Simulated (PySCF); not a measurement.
**From one method to the next for BeI⁺**

Starting from one script, swap the method and compare what comes out for BeI⁺.

Method: each script names its method and basis; program: PySCF 2.14.0.

1 further run of the same task is left out (it didn't finish).

## (1) Starting geometry

BeI⁺: 2 atoms, charge 1, spin multiplicity 1.

Bond lengths: Be1–I2 2.314 Å.

## (2) The base run

File input.py:

```python
from pyscf import gto, scf, mp

mol = gto.M(
    atom='Be 0 0 0; I 0 0 2.314',
    basis='x2c-svpall',
    charge=1,
    spin=0,
    verbose=4,
)
mf = scf.RHF(mol)
mf = mf.sfx2c1e()
mf.kernel()
mp.MP2(mf, frozen=18).kernel()
mf.dip_moment()
print('orbital energies (hartree):', mf.mo_energy[..., max(0, mol.nelec[1]-3):mol.nelec[0]+3].round(4))
```

Command:

```sh
> OMP_NUM_THREADS=1 python input.py
```

Log:

```text
PySCF version 2.14.0

[INPUT] verbose = 4
[INPUT] num. atoms = 2
[INPUT] num. electrons = 56
[INPUT] charge = 1
[INPUT] spin (= nelec alpha-beta = 2S) = 0
[INPUT] symmetry False subgroup None
[INPUT] Mole.unit = angstrom
[INPUT] Symbol           X                Y                Z      unit          X                Y                Z       unit  Magmom
[INPUT]  1 Be     0.000000000000   0.000000000000   0.000000000000 AA    0.000000000000   0.000000000000   0.000000000000 Bohr   0.0
[INPUT]  2 I      0.000000000000   0.000000000000   2.314000000000 AA    0.000000000000   0.000000000000   4.372826252244 Bohr   0.0

nuclear repulsion = 48.4812310782368
number of shells = 5
number of NR pGTOs = 124
number of NR cGTOs = 45
basis = x2c-svpall
ecp = {}

******** <class 'pyscf.x2c.sfx2c1e.sfX2C1eRHF'> ********
method = sfX2C1eRHF
initial guess = minao
damping factor = 0
level_shift factor = 0
DIIS = <class 'pyscf.scf.diis.CDIIS'>
diis_start_cycle = 1
diis_space = 8
diis_damp = 0
SCF conv_tol = 1e-09
SCF conv_tol_grad = None
SCF max_cycles = 50
direct_scf = True
direct_scf_tol = 1e-13

******** <class 'pyscf.x2c.sfx2c1e.SpinFreeX2CHelper'> ********
approx = 1e
xuncontract = 1
Set gradient conv threshold to 3.16228e-05
Initial guess from minao.
init E= -7126.68582798209
  HOMO = -0.36773290504003  LUMO = -0.155598828157713  gap/eV = 5.77246
cycle= 1 E= -7126.35821900869  delta_E= 0.328  |g|= 0.242  |ddm|= 1.75
  HOMO = -0.571228741560893  LUMO = -0.333288184047303  gap/eV = 6.47469
cycle= 2 E= -7126.39570620107  delta_E= -0.0375  |g|= 0.113  |ddm|= 0.736
  HOMO = -0.58274875002438  LUMO = -0.293518766575036  gap/eV = 7.87035
cycle= 3 E= -7126.40127583086  delta_E= -0.00557  |g|= 0.0263  |ddm|= 0.225
  HOMO = -0.573525716068963  LUMO = -0.287096005216091  gap/eV = 7.79415
cycle= 4 E= -7126.40208817349  delta_E= -0.000812  |g|= 0.01  |ddm|= 0.0722
  HOMO = -0.574118536519564  LUMO = -0.286637012537966  gap/eV = 7.82277
cycle= 5 E= -7126.40225962847  delta_E= -0.000171  |g|= 0.00477  |ddm|= 0.0367
  HOMO = -0.572674824278777  LUMO = -0.287281533937618  gap/eV = 7.76595
cycle= 6 E= -7126.40231911619  delta_E= -5.95e-05  |g|= 0.00122  |ddm|= 0.0325
  HOMO = -0.572577381116992  LUMO = -0.28739413449223  gap/eV = 7.76023
cycle= 7 E= -7126.40232233866  delta_E= -3.22e-06  |g|= 0.000284  |ddm|= 0.00805
  HOMO = -0.57261678095287  LUMO = -0.287343103707511  gap/eV = 7.76269
cycle= 8 E= -7126.40232244046  delta_E= -1.02e-07  |g|= 4.87e-05  |ddm|= 0.00136
  HOMO = -0.572604173001733  LUMO = -0.287343767598198  gap/eV = 7.76233
cycle= 9 E= -7126.40232244354  delta_E= -3.07e-09  |g|= 6.63e-06  |ddm|= 0.000232
  HOMO = -0.572606796927166  LUMO = -0.287342098299565  gap/eV = 7.76245
cycle= 10 E= -7126.40232244357  delta_E= -3.64e-11  |g|= 6.3e-07  |ddm|= 3.14e-05
  HOMO = -0.572606813646052  LUMO = -0.287341971421824  gap/eV = 7.76245
Extra cycle  E= -7126.40232244357  delta_E=    0  |g|= 1.86e-07  |ddm|= 2.14e-06
converged SCF energy = -7126.40232244357

******** <class 'pyscf.mp.mp2.RMP2'> ********
nocc = 10, nmo = 27
frozen orbitals 18
E(RMP2) = -7126.52984337229  E_corr = -0.12752092871427
E(SCS-RMP2) = -7126.5227331583  E_corr = -0.120410714728658
E_corr(same-spin) = -0.0376319996866922
E_corr(oppo-spin) = -0.089888929027578
Dipole moment(X, Y, Z, Debye): -0.00000,  0.00000, -0.35300
orbital energies (hartree): [-0.6621 -0.5726 -0.5726 -0.2873 -0.1756 -0.1756]
```

Run time: 1.4 s. Hardware: 1 thread of Arm Neoverse V1, shared host; peak memory 0.16 GiB.

It gives: E(SCF) = -7126.402322 Eh, 10 cycles, E(MP2) − E(SCF) = -0.12752 Eh.

The bond length is a typed value, not an optimised one. The dipole of an ion depends on the origin.

## (3) SCF alone

Variant 1 changes step after the SCF: mp2 → none.

Edit input.py of step 2 so:

```diff
@@ -1,2 +1,2 @@
-from pyscf import gto, scf, mp
+from pyscf import gto, scf
 
@@ -12,3 +12,2 @@
 mf.kernel()
-mp.MP2(mf, frozen=18).kernel()
 mf.dip_moment()
```

Command:

```sh
> OMP_NUM_THREADS=1 python input.py
```

Log, cut to the lines that bear on the results:

```text
[lines on the frontier levels of each cycle are left out]
[... 40 set-up lines left out, the same as in an earlier log ...]
init E= -7126.68582798209
cycle= 1 E= -7126.35821900869  delta_E= 0.328  |g|= 0.242  |ddm|= 1.75
cycle= 2 E= -7126.39570620107  delta_E= -0.0375  |g|= 0.113  |ddm|= 0.736
cycle= 3 E= -7126.40127583086  delta_E= -0.00557  |g|= 0.0263  |ddm|= 0.225
cycle= 4 E= -7126.40208817349  delta_E= -0.000812  |g|= 0.01  |ddm|= 0.0722
cycle= 5 E= -7126.40225962847  delta_E= -0.000171  |g|= 0.00477  |ddm|= 0.0367
cycle= 6 E= -7126.40231911619  delta_E= -5.95e-05  |g|= 0.00122  |ddm|= 0.0325
cycle= 7 E= -7126.40232233866  delta_E= -3.22e-06  |g|= 0.000284  |ddm|= 0.00805
cycle= 8 E= -7126.40232244046  delta_E= -1.02e-07  |g|= 4.87e-05  |ddm|= 0.00136
cycle= 9 E= -7126.40232244354  delta_E= -3.07e-09  |g|= 6.63e-06  |ddm|= 0.000232
cycle= 10 E= -7126.40232244357  delta_E= -3.64e-11  |g|= 6.3e-07  |ddm|= 3.14e-05
Extra cycle  E= -7126.40232244357  delta_E=    0  |g|= 1.86e-07  |ddm|= 2.14e-06
converged SCF energy = -7126.40232244357
Dipole moment(X, Y, Z, Debye): -0.00000,  0.00000, -0.35300
orbital energies (hartree): [-0.6621 -0.5726 -0.5726 -0.2873 -0.1756 -0.1756]
```

Wall time 1.2 s (1 thread of Arm Neoverse V1, shared host).

This run: E(SCF) = -7126.402322 Eh (no change), 10 cycles.

## (4) Blyp (RKS)

Variant 2 changes functional: none (Hartree–Fock) → blyp; SCF type: RHF → RKS; step after the SCF: mp2 → analyze.

File input.py:

```python
from pyscf import gto, dft

mol = gto.M(
    atom='Be 0 0 0; I 0 0 2.314',
    basis='x2c-svpall',
    charge=1,
    spin=0,
    verbose=4,
)
mf = dft.RKS(mol, xc='blyp')
mf = mf.sfx2c1e()
mf.kernel()
mf.analyze()
print('orbital energies (hartree):', mf.mo_energy[..., max(0, mol.nelec[1]-3):mol.nelec[0]+3].round(4))
```

Command:

```sh
> OMP_NUM_THREADS=1 python input.py
```

Log:

```text
[... 20 set-up lines left out, the same as in an earlier log ...]
******** <class 'pyscf.x2c.sfx2c1e.sfX2C1eRKS'> ********
method = sfX2C1eRKS
[... 12 set-up lines left out, the same as in an earlier log ...]
XC library pyscf.dft.libxc version 7.0.0
    S. Lehtola, C. Steigemann, M. J.T. Oliveira, and M. A.L. Marques.,  SoftwareX 7, 1–5 (2018)
XC functionals = blyp
    A. D. Becke.,  Phys. Rev. A 38, 3098 (1988)
    C. Lee, W. Yang, and R. G. Parr.,  Phys. Rev. B 37, 785 (1988)
    B. Miehlich, A. Savin, H. Stoll, and H. Preuss.,  Chem. Phys. Lett. 157, 200 (1989)
radial grids:
    Treutler-Ahlrichs [JCP 102, 346 (1995); DOI:10.1063/1.469408] (M4) radial grids
[... 1 set-up line left out, the same as in an earlier log ...]
becke partition: Becke, JCP 88, 2547 (1988); DOI:10.1063/1.454033
pruning grids: <function nwchem_prune>
grids dens level: 3
symmetrized grids: False
atomic radii adjust function: <function treutler_atomic_radii_adjust>
small_rho_cutoff = 0
[... 6 set-up lines left out, the same as in an earlier log ...]
tot grids = 35680
init E= -7129.90325962088
  HOMO = -0.280195328487678  LUMO = -0.153560385368011  gap/eV = 3.44591
cycle= 1 E= -7129.56831687147  delta_E= 0.335  |g|= 0.298  |ddm|= 2.01

WARN: HOMO -0.427363610578229 == LUMO -0.427363610567332

cycle= 2 E= -7127.56099235357  delta_E= 2.01  |g|= 1.75  |ddm|= 3.66
  HOMO = -0.44380948419862  LUMO = -0.402954874078181  gap/eV = 1.11171
cycle= 3 E= -7129.61664964534  delta_E= -2.06  |g|=  0.2  |ddm|= 3.15
  HOMO = -0.4422157134753  LUMO = -0.410061306634326  gap/eV = 0.87497
cycle= 4 E= -7129.6329460711  delta_E= -0.0163  |g|= 0.0528  |ddm|= 0.277
  HOMO = -0.448820745390476  LUMO = -0.410730947982386  gap/eV = 1.03648
cycle= 5 E= -7129.63421128055  delta_E= -0.00127  |g|= 0.0188  |ddm|= 0.0903
  HOMO = -0.44868046380722  LUMO = -0.408431034673468  gap/eV = 1.09524
cycle= 6 E= -7129.63439581405  delta_E= -0.000185  |g|= 0.00317  |ddm|= 0.0447
  HOMO = -0.448418891365341  LUMO = -0.408874778540182  gap/eV = 1.07605
cycle= 7 E= -7129.63440287675  delta_E= -7.06e-06  |g|= 0.000384  |ddm|= 0.00843
  HOMO = -0.448488382927157  LUMO = -0.408897935730081  gap/eV = 1.07731
cycle= 8 E= -7129.63440294626  delta_E= -6.95e-08  |g|= 5.91e-05  |ddm|= 0.000889
  HOMO = -0.448481570883886  LUMO = -0.408900896637987  gap/eV = 1.07705
cycle= 9 E= -7129.63440294826  delta_E= -2e-09  |g|= 1.66e-06  |ddm|= 0.000132
  HOMO = -0.448481646295946  LUMO = -0.40890075767847  gap/eV = 1.07705
cycle= 10 E= -7129.63440294826  delta_E=    0  |g|= 2.84e-07  |ddm|= 4.55e-06
  HOMO = -0.448481744366737  LUMO = -0.408900703495154  gap/eV = 1.07705
Extra cycle  E= -7129.63440294827  delta_E= -3.64e-12  |g|= 9.26e-07  |ddm|= 2.32e-06
converged SCF energy = -7129.63440294827
**** SCF Summaries ****
Total Energy =                       -7129.634402948265233
Nuclear Repulsion Energy =              48.481231078236824
One-electron Energy =                -9853.404450346015437
Two-electron Energy =                 2675.288816319512534
Two-electron Coulomb Energy =         2861.233569244620867
DFT Exchange-Correlation Energy =     -185.944752925108446
HOMO-LUMO gap [eV] =                     1.077054982230045
**** MO energy ****
MO #1   energy= -1210.11851852819  occ= 2
MO #2   energy= -187.187142187914  occ= 2
MO #3   energy= -168.239750335305  occ= 2
MO #4   energy= -168.238113924163  occ= 2
MO #5   energy= -168.238113924149  occ= 2
MO #6   energy= -37.9809730533847  occ= 2
MO #7   energy= -31.8229021495141  occ= 2
MO #8   energy= -31.8183637214303  occ= 2
MO #9   energy= -31.8183637214173  occ= 2
MO #10  energy= -22.5104384850538  occ= 2
MO #11  energy= -22.5093820458904  occ= 2
MO #12  energy= -22.5093820458826  occ= 2
MO #13  energy= -22.5063964973345  occ= 2
MO #14  energy= -22.5063956016005  occ= 2
MO #15  energy= -6.84497443108685  occ= 2
MO #16  energy= -4.91368589351123  occ= 2
MO #17  energy= -4.90129098023032  occ= 2
MO #18  energy= -4.90129098019566  occ= 2
MO #19  energy= -4.2872386152613   occ= 2
MO #20  energy= -2.06523241772104  occ= 2
MO #21  energy= -2.06111664858518  occ= 2
MO #22  energy= -2.06111664853682  occ= 2
MO #23  energy= -2.05074268249312  occ= 2
MO #24  energy= -2.05074182801731  occ= 2
MO #25  energy= -0.843564883188782 occ= 2
MO #26  energy= -0.535117802119222 occ= 2
MO #27  energy= -0.448481744457278 occ= 2
MO #28  energy= -0.448481744366737 occ= 2
MO #29  energy= -0.408900703495154 occ= 0
MO #30  energy= -0.31015193668802  occ= 0
MO #31  energy= -0.310151936653197 occ= 0
MO #32  energy= -0.193669707822046 occ= 0
MO #33  energy= -0.12339016972157  occ= 0
MO #34  energy= -0.0669050205701968 occ= 0
MO #35  energy= -0.0404317115796026 occ= 0
MO #36  energy= -0.0404317114986622 occ= 0
MO #37  energy= 0.118275813226838  occ= 0
MO #38  energy= 0.127632536751973  occ= 0
MO #39  energy= 0.12763263531548   occ= 0
MO #40  energy= 0.13132494620313   occ= 0
MO #41  energy= 0.131324946249976  occ= 0
MO #42  energy= 0.255901348981225  occ= 0
MO #43  energy= 0.318110039172792  occ= 0
MO #44  energy= 0.318110039207311  occ= 0
MO #45  energy= 0.48806235513706   occ= 0
 ** Mulliken pop on meta-lowdin orthogonal AOs  **
 ** Mulliken pop  **
pop of  0 Be 1s           1.99981
pop of  0 Be 2s           0.60711
pop of  0 Be 3s           0.01504
pop of  0 Be 2px          0.10591
pop of  0 Be 2py          0.10591
pop of  0 Be 2pz          0.02964
pop of  0 Be 3px          0.00382
pop of  0 Be 3py          0.00382
pop of  0 Be 3pz          0.01356
pop of  1 I 1s            2.00000
pop of  1 I 2s            2.00000
pop of  1 I 3s            1.99999
pop of  1 I 4s            2.00000
pop of  1 I 5s            1.96401
pop of  1 I 6s            0.00421
pop of  1 I 2px           2.00000
pop of  1 I 2py           2.00000
pop of  1 I 2pz           2.00000
pop of  1 I 3px           1.99999
pop of  1 I 3py           1.99999
pop of  1 I 3pz           1.99999
pop of  1 I 4px           2.00000
pop of  1 I 4py           2.00000
pop of  1 I 4pz           1.99999
pop of  1 I 5px           1.88301
pop of  1 I 5py           1.88301
pop of  1 I 5pz           1.34960
pop of  1 I 6px           0.00027
pop of  1 I 6py           0.00027
pop of  1 I 6pz           0.00205
pop of  1 I 3dxy          2.00000
pop of  1 I 3dyz          2.00000
pop of  1 I 3dz^2         1.99999
pop of  1 I 3dxz          2.00000
pop of  1 I 3dx2-y2       2.00000
pop of  1 I 4dxy          1.99999
pop of  1 I 4dyz          1.99997
pop of  1 I 4dz^2         1.99993
pop of  1 I 4dxz          1.99997
pop of  1 I 4dx2-y2       1.99999
pop of  1 I 5dxy          0.00001
pop of  1 I 5dyz          0.00703
pop of  1 I 5dz^2         0.01509
pop of  1 I 5dxz          0.00703
pop of  1 I 5dx2-y2       0.00001
 ** Mulliken atomic charges  **
charge of    0Be =      1.11540
charge of    1I =     -0.11540
Dipole moment(X, Y, Z, Debye): -0.00000,  0.00000,  1.45652
orbital energies (hartree): [-0.5351 -0.4485 -0.4485 -0.4089 -0.3102 -0.3102]
```

Run time: 2.7 s. Hardware: 1 thread of Arm Neoverse V1, shared host; peak memory 0.22 GiB.

This run: E(SCF) = -7129.634403 Eh, 10 cycles.

[end of part 1 of 3]
